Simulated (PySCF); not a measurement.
# CF3SO2Cl: NMR shifts at several levels of theory, part 1 of 2

How much do the NMR shifts of CF3SO2Cl (`O=S(=O)(Cl)C(F)(F)F`) depend on the level of theory, and what does each level cost?

The runs use PySCF 2.14.0, with density-fitted response routines of our own; the level of theory stands in each step. All values are computed, except where a source is named. Atoms are numbered from 0 throughout.

**Measured values to compare with.**

From G. Saielli, R. Bini, A. Bagno, Computational 19F NMR. 2. Organic compounds, RSC Adv. 2014, ESI (exp. from Berger-Braun-Kalinowski 1994 and Everett 1995): ¹⁹F shift of F5, F6, F7 against CFCl3 (phase not stated) -75.5 ppm.

The runs below are set against these values where they give the same quantity.

## (1) The molecule as given

8 atoms, charge 0, multiplicity 1; geometry from: GFN2-xTB. The atoms were then displaced at random by about 0.01 Å, so the start is not that level's minimum.

Bonds of the start (Å): O0–S1 1.43, S1–O2 1.42, S1–Cl3 2.02, S1–C4 1.87, C4–F5 1.31, C4–F6 1.33, C4–F7 1.31.

## (2) Relaxing the molecule at PBE0-D3(BJ)/def2-SVP

The job: settings as JSON, then the geometry in Å.

```
{"job": {"xc": "PBE0", "basis": "def2-SVP", "d3": "d3bj", "grid": 1, "shake": 0.01, "kind": "geom"}, "charge": 0, "multiplicity": 1}
O      1.462770    -0.277180     1.307570
S      0.937820    -0.130900    -0.019100
O      1.278120    -1.065510    -1.027750
Cl     1.348860     1.728790    -0.691390
C     -0.930120    -0.079050     0.069750
F     -1.344640    -1.242390     0.510240
F     -1.288500     0.872420     0.920000
F     -1.409180     0.174670    -1.121790
```

Run with:

```
$ OMP_NUM_THREADS=1 python probes_run.py task.json out
```

This one command runs all jobs of the session in turn.

Log:

```text
step   0  E = -1344.98298128  max force = 0.031582
step   1  E = -1344.98482627  max force = 0.007994
step   2  E = -1344.98556352  max force = 0.003945
step   3  E = -1344.98571554  max force = 0.001942
step   4  E = -1344.98579764  max force = 0.001539
step   5  E = -1344.98587222  max force = 0.003362
step   6  E = -1344.98591502  max force = 0.002653
step   7  E = -1344.98592889  max force = 0.000696
step   8  E = -1344.98592831  max force = 0.000149
optimisation converged
```

It took 54 s on 1 thread of Arm Neoverse V1, shared host; peak memory 0.52 GiB.

Along the way:

```
step  energy from step 0 (eV)  largest force component (eV/Å)
   0                   0.0000                          1.6240
   1                  -0.0502                          0.4111
   2                  -0.0703                          0.2029
   3                  -0.0744                          0.0999
   4                  -0.0766                          0.0791
   5                  -0.0787                          0.1729
   6                  -0.0798                          0.1364
   7                  -0.0802                          0.0358
   8                  -0.0802                          0.0077
```

Close pairs (by a distance rule), those that changed most:

```
  bond  before (Å)  after (Å)  change (Å)
S1–Cl3       2.020      2.068      +0.048
 S1–O2       1.417      1.440      +0.024
 C4–F6       1.325      1.311      -0.014
 O0–S1       1.434      1.441      +0.006
 C4–F5       1.311      1.315      +0.004
 S1–C4       1.871      1.875      +0.004
 C4–F7       1.309      1.312      +0.003
```

The next job starts from the end point, and lists it.

```
                         at the end point                value
rotational constants (GHz, main isotopes)  2.047, 1.336, 1.165
                        dipole moment (D)                 1.75
```

## (3) Nuclear shieldings: WP04/pcSseg-1

The job: settings as JSON, then the geometry in Å.

```
{"job": {"kind": "nmr", "xc": "WP04", "basis": "pcSseg-1", "pop": false}, "charge": 0, "multiplicity": 1}
O      1.325806    -0.177955     1.467253
S      0.953379    -0.116462     0.076932
O      1.411101    -1.053597    -0.916644
Cl     1.301528     1.802009    -0.611273
C     -0.919111    -0.093552    -0.007385
F     -1.327327    -1.294242     0.340337
F     -1.383060     0.804167     0.828604
F     -1.303115     0.180207    -1.231825
```

With the program's defaults for keys left out, this is: GIAO WP04/pcSseg-1 NMR shielding, non-relativistic, gas phase.

Log:

```text
coarse grid: 9768 points
cycle   1  E = -1362.1134226964  dE =  2.290e+00  |g| = 2.002e+00  |ddm| = 3.043e+00
cycle   2  E = -1358.3714704980  dE =  3.742e+00  |g| = 4.808e+00  |ddm| = 4.207e+00
cycle   3  E = -1362.7036442326  dE = -4.332e+00  |g| = 6.043e-01  |ddm| = 3.592e+00
cycle   4  E = -1362.7476170291  dE = -4.397e-02  |g| = 4.098e-01  |ddm| = 8.660e-01
cycle   5  E = -1362.7787385988  dE = -3.112e-02  |g| = 8.637e-02  |ddm| = 3.646e-01
cycle   6  E = -1362.7802332161  dE = -1.495e-03  |g| = 2.239e-02  |ddm| = 8.956e-02
cycle   7  E = -1362.7803286539  dE = -9.544e-05  |g| = 1.036e-02  |ddm| = 2.564e-02
cycle   8  E = -1362.7803450593  dE = -1.641e-05  |g| = 4.643e-03  |ddm| = 8.936e-03
cycle   9  E = -1362.7803490777  dE = -4.018e-06  |g| = 8.641e-04  |ddm| = 3.850e-03
final grid: 91928 points
cycle  10  E = -1362.8919989227  dE = -4.329e-05  |g| = 6.978e-03  |ddm| = 1.814e-02
cycle  11  E = -1362.8919759006  dE =  2.302e-05  |g| = 1.339e-02  |ddm| = 1.103e-02
cycle  12  E = -1362.8920054969  dE = -2.960e-05  |g| = 2.065e-03  |ddm| = 8.813e-03
cycle  13  E = -1362.8920062567  dE = -7.598e-07  |g| = 5.612e-04  |ddm| = 1.647e-03
cycle  14  E = -1362.8920062966  dE = -3.989e-08  |g| = 2.962e-04  |ddm| = 5.200e-04
cycle  15  E = -1362.8920063117  dE = -1.508e-08  |g| = 8.596e-05  |ddm| = 2.344e-04
cycle  16  E = -1362.8920063130  dE = -1.292e-09  |g| = 1.228e-05  |ddm| = 6.432e-05
cycle  17  E = -1362.8920063130  dE = -1.296e-11  |g| = 8.512e-06  |ddm| = 2.250e-05
converged SCF energy = -1362.8920063130

GIAO shielding tensors (ppm)
atom      isotropic    diamagn.    paramagn.     s11        s22        s33       span
  0 O        1.185     398.364    -397.179   -112.659     12.688    103.526    216.185
  1 S      119.479    1052.570    -933.092    -78.476     55.648    381.265    459.741
  2 O        2.676     398.360    -395.684   -112.203     17.385    102.847    215.050
  3 Cl     198.401    1149.642    -951.240   -304.938   -126.537   1026.678   1331.616
  4 C       42.295     247.313    -205.018     33.385     44.921     48.578     15.193
  5 F      255.896     473.935    -218.038    200.072    223.399    344.218    144.146
  6 F      256.153     474.205    -218.052    203.865    217.141    347.453    143.588
  7 F      255.546     474.198    -218.651    203.278    215.898    347.464    144.185
```

It took 13 s on 1 thread of Arm Neoverse V1, shared host; peak memory 0.88 GiB.

The references, computed at this level on geometries of the same kind, shield at (ppm): ¹³C TMS 172.4, ¹⁹F CFCl3 177.0, ¹⁷O H2O 317.5, ³³S CS2 462, ³⁵Cl HCl 901. Their shielding less the atom's gives the shift. The references are single molecules in the gas phase, so shifts against H2O, NH3, PH3, H3PO4 or CFCl3 are not on the usual liquid scales and can be off by tens of ppm. Atoms listed in one row are averaged.

```
     atoms                environment  σ (ppm)  δ (ppm)  measured
        C4                 CF3 carbon     42.3    130.1         –
    O0, O2                 S=O oxygen      1.9    315.6         –
        S1            sulfonyl sulfur      119      343         –
       Cl3       chlorine bonded to S      198      703         –
F5, F6, F7  fluorine of an SCF3 group    255.9    -78.9     -75.5
```

Measured values: G. Saielli, R. Bini, A. Bagno, Computational 19F NMR. 2. Organic compounds, RSC Adv. 2014, ESI (exp. from Berger-Braun-Kalinowski 1994 and Everett 1995), against CFCl3.

## (4) Nuclear shieldings: mPW1PW91/pcSseg-1

The job, as its differences from that of step 3:

```diff
@@ -1,2 +1,2 @@
-{"job": {"kind": "nmr", "xc": "WP04", "basis": "pcSseg-1", "pop": false}, "charge": 0, "multiplicity": 1}
+{"job": {"kind": "nmr", "xc": "mPW1PW91", "basis": "pcSseg-1", "pop": false}, "charge": 0, "multiplicity": 1}
 O      1.325806    -0.177955     1.467253
```

Method: GIAO mPW1PW91/pcSseg-1 NMR shielding, non-relativistic, gas phase.

Log:

```text
coarse grid: 9768 points
cycle   1  E = -1345.7399724059  dE =  2.205e+00  |g| = 1.495e+00  |ddm| = 3.012e+00
cycle   2  E = -1344.2434628406  dE =  1.497e+00  |g| = 3.256e+00  |ddm| = 3.083e+00
cycle   3  E = -1346.1343408909  dE = -1.891e+00  |g| = 2.602e-01  |ddm| = 2.308e+00
cycle   4  E = -1346.1411453877  dE = -6.804e-03  |g| = 1.975e-01  |ddm| = 3.896e-01
cycle   5  E = -1346.1484531681  dE = -7.308e-03  |g| = 1.923e-02  |ddm| = 1.563e-01
cycle   6  E = -1346.1485267429  dE = -7.357e-05  |g| = 6.153e-03  |ddm| = 2.005e-02
cycle   7  E = -1346.1485323529  dE = -5.610e-06  |g| = 2.939e-03  |ddm| = 5.619e-03
final grid: 91928 points
cycle   8  E = -1346.2331162415  dE = -2.340e-05  |g| = 9.358e-03  |ddm| = 1.753e-02
cycle   9  E = -1346.2330733195  dE =  4.292e-05  |g| = 1.764e-02  |ddm| = 1.842e-02
cycle  10  E = -1346.2331310620  dE = -5.774e-05  |g| = 2.169e-03  |ddm| = 1.283e-02
cycle  11  E = -1346.2331318847  dE = -8.227e-07  |g| = 5.120e-04  |ddm| = 1.803e-03
cycle  12  E = -1346.2331319314  dE = -4.665e-08  |g| = 2.230e-04  |ddm| = 5.451e-04
cycle  13  E = -1346.2331319402  dE = -8.777e-09  |g| = 4.796e-05  |ddm| = 1.758e-04
cycle  14  E = -1346.2331319406  dE = -3.990e-10  |g| = 1.313e-05  |ddm| = 4.526e-05
converged SCF energy = -1346.2331319406

GIAO shielding tensors (ppm)
atom      isotropic    diamagn.    paramagn.     s11        s22        s33       span
  0 O       19.367     396.335    -376.968    -95.249     39.428    113.923    209.172
  1 S      147.264    1049.235    -901.971    -44.288     85.510    400.570    444.858
  2 O       20.984     396.331    -375.347    -94.602     44.457    113.096    207.698
  3 Cl     298.258    1145.783    -847.526   -141.000     15.255   1020.518   1161.518
  4 C       57.601     245.826    -188.224     48.256     60.601     63.947     15.691
  5 F      263.542     471.356    -207.814    211.642    238.095    340.889    129.247
  6 F      261.847     471.590    -209.743    213.903    228.734    342.903    128.999
  7 F      261.103     471.576    -210.473    213.231    227.404    342.673    129.442
```

Run time: 13 s. Hardware: 1 thread of Arm Neoverse V1, shared host; peak memory 0.88 GiB.

In short: δ C4 125.9, O0 313.1, S1 345, Cl3 641 ppm (means over like atoms).

## (5) Shielding tensors: PBE0/STO-3G

The job, as its differences from that of step 4:

```diff
@@ -1,2 +1,2 @@
-{"job": {"kind": "nmr", "xc": "mPW1PW91", "basis": "pcSseg-1", "pop": false}, "charge": 0, "multiplicity": 1}
+{"job": {"kind": "nmr", "xc": "PBE0", "basis": "STO-3G", "pop": true}, "charge": 0, "multiplicity": 1}
 O      1.325806    -0.177955     1.467253
```

Level: GIAO PBE0/STO-3G NMR shielding, non-relativistic, gas phase.

Log:

```text
coarse grid: 9768 points
cycle   1  E = -1328.6305430152  dE =  2.336e+00  |g| = 1.325e+00  |ddm| = 4.363e+00
cycle   2  E = -1327.1039422995  dE =  1.527e+00  |g| = 2.329e+00  |ddm| = 5.972e+00
cycle   3  E = -1329.1178725505  dE = -2.014e+00  |g| = 4.822e-01  |ddm| = 4.959e+00
cycle   4  E = -1329.2433321935  dE = -1.255e-01  |g| = 7.552e-02  |ddm| = 1.308e+00
cycle   5  E = -1329.2455890166  dE = -2.257e-03  |g| = 3.847e-02  |ddm| = 2.771e-01
cycle   6  E = -1329.2462138052  dE = -6.248e-04  |g| = 6.784e-03  |ddm| = 9.030e-02
cycle   7  E = -1329.2462152795  dE = -1.474e-06  |g| = 7.351e-03  |ddm| = 2.092e-02
cycle   8  E = -1329.2462324608  dE = -1.718e-05  |g| = 6.491e-04  |ddm| = 1.118e-02
cycle   9  E = -1329.2462326933  dE = -2.325e-07  |g| = 8.852e-05  |ddm| = 1.957e-03
final grid: 91928 points
cycle  10  E = -1329.1641016833  dE =  1.897e-06  |g| = 4.759e-03  |ddm| = 1.867e-02
cycle  11  E = -1329.1640809560  dE =  2.073e-05  |g| = 8.673e-03  |ddm| = 2.750e-02
cycle  12  E = -1329.1641112947  dE = -3.034e-05  |g| = 6.711e-04  |ddm| = 1.760e-02
cycle  13  E = -1329.1641114425  dE = -1.478e-07  |g| = 1.924e-04  |ddm| = 1.306e-03
cycle  14  E = -1329.1641114537  dE = -1.120e-08  |g| = 4.914e-05  |ddm| = 3.376e-04
cycle  15  E = -1329.1641114544  dE = -6.526e-10  |g| = 1.714e-05  |ddm| = 9.685e-05
converged SCF energy = -1329.1641114544

GIAO shielding tensors (ppm)
atom      isotropic    diamagn.    paramagn.     s11        s22        s33       span
  0 O       62.914     386.840    -323.927   -151.484     27.154    313.071    464.556
  1 S      621.780    1037.202    -415.423    415.126    569.315    880.898    465.773
  2 O       63.064     386.873    -323.810   -154.360     29.954    313.597    467.957
  3 Cl     796.445    1128.439    -331.994    639.182    649.322   1100.832    461.651
  4 C      139.653     256.935    -117.282    120.676    148.897    149.387     28.711
  5 F      361.881     452.607     -90.726    324.197    334.716    426.731    102.534
  6 F      366.147     452.259     -86.112    332.493    338.809    427.139     94.646
  7 F      365.028     452.224     -87.195    330.711    337.969    426.404     95.693
```

It took 3.9 s on 1 thread of Arm Neoverse V1, shared host; peak memory 0.47 GiB.

Key values: δ C4 95.0, O0 278.7, S1 3, Cl3 229 ppm (means over like atoms).

(Continued in part 2 of 2.)
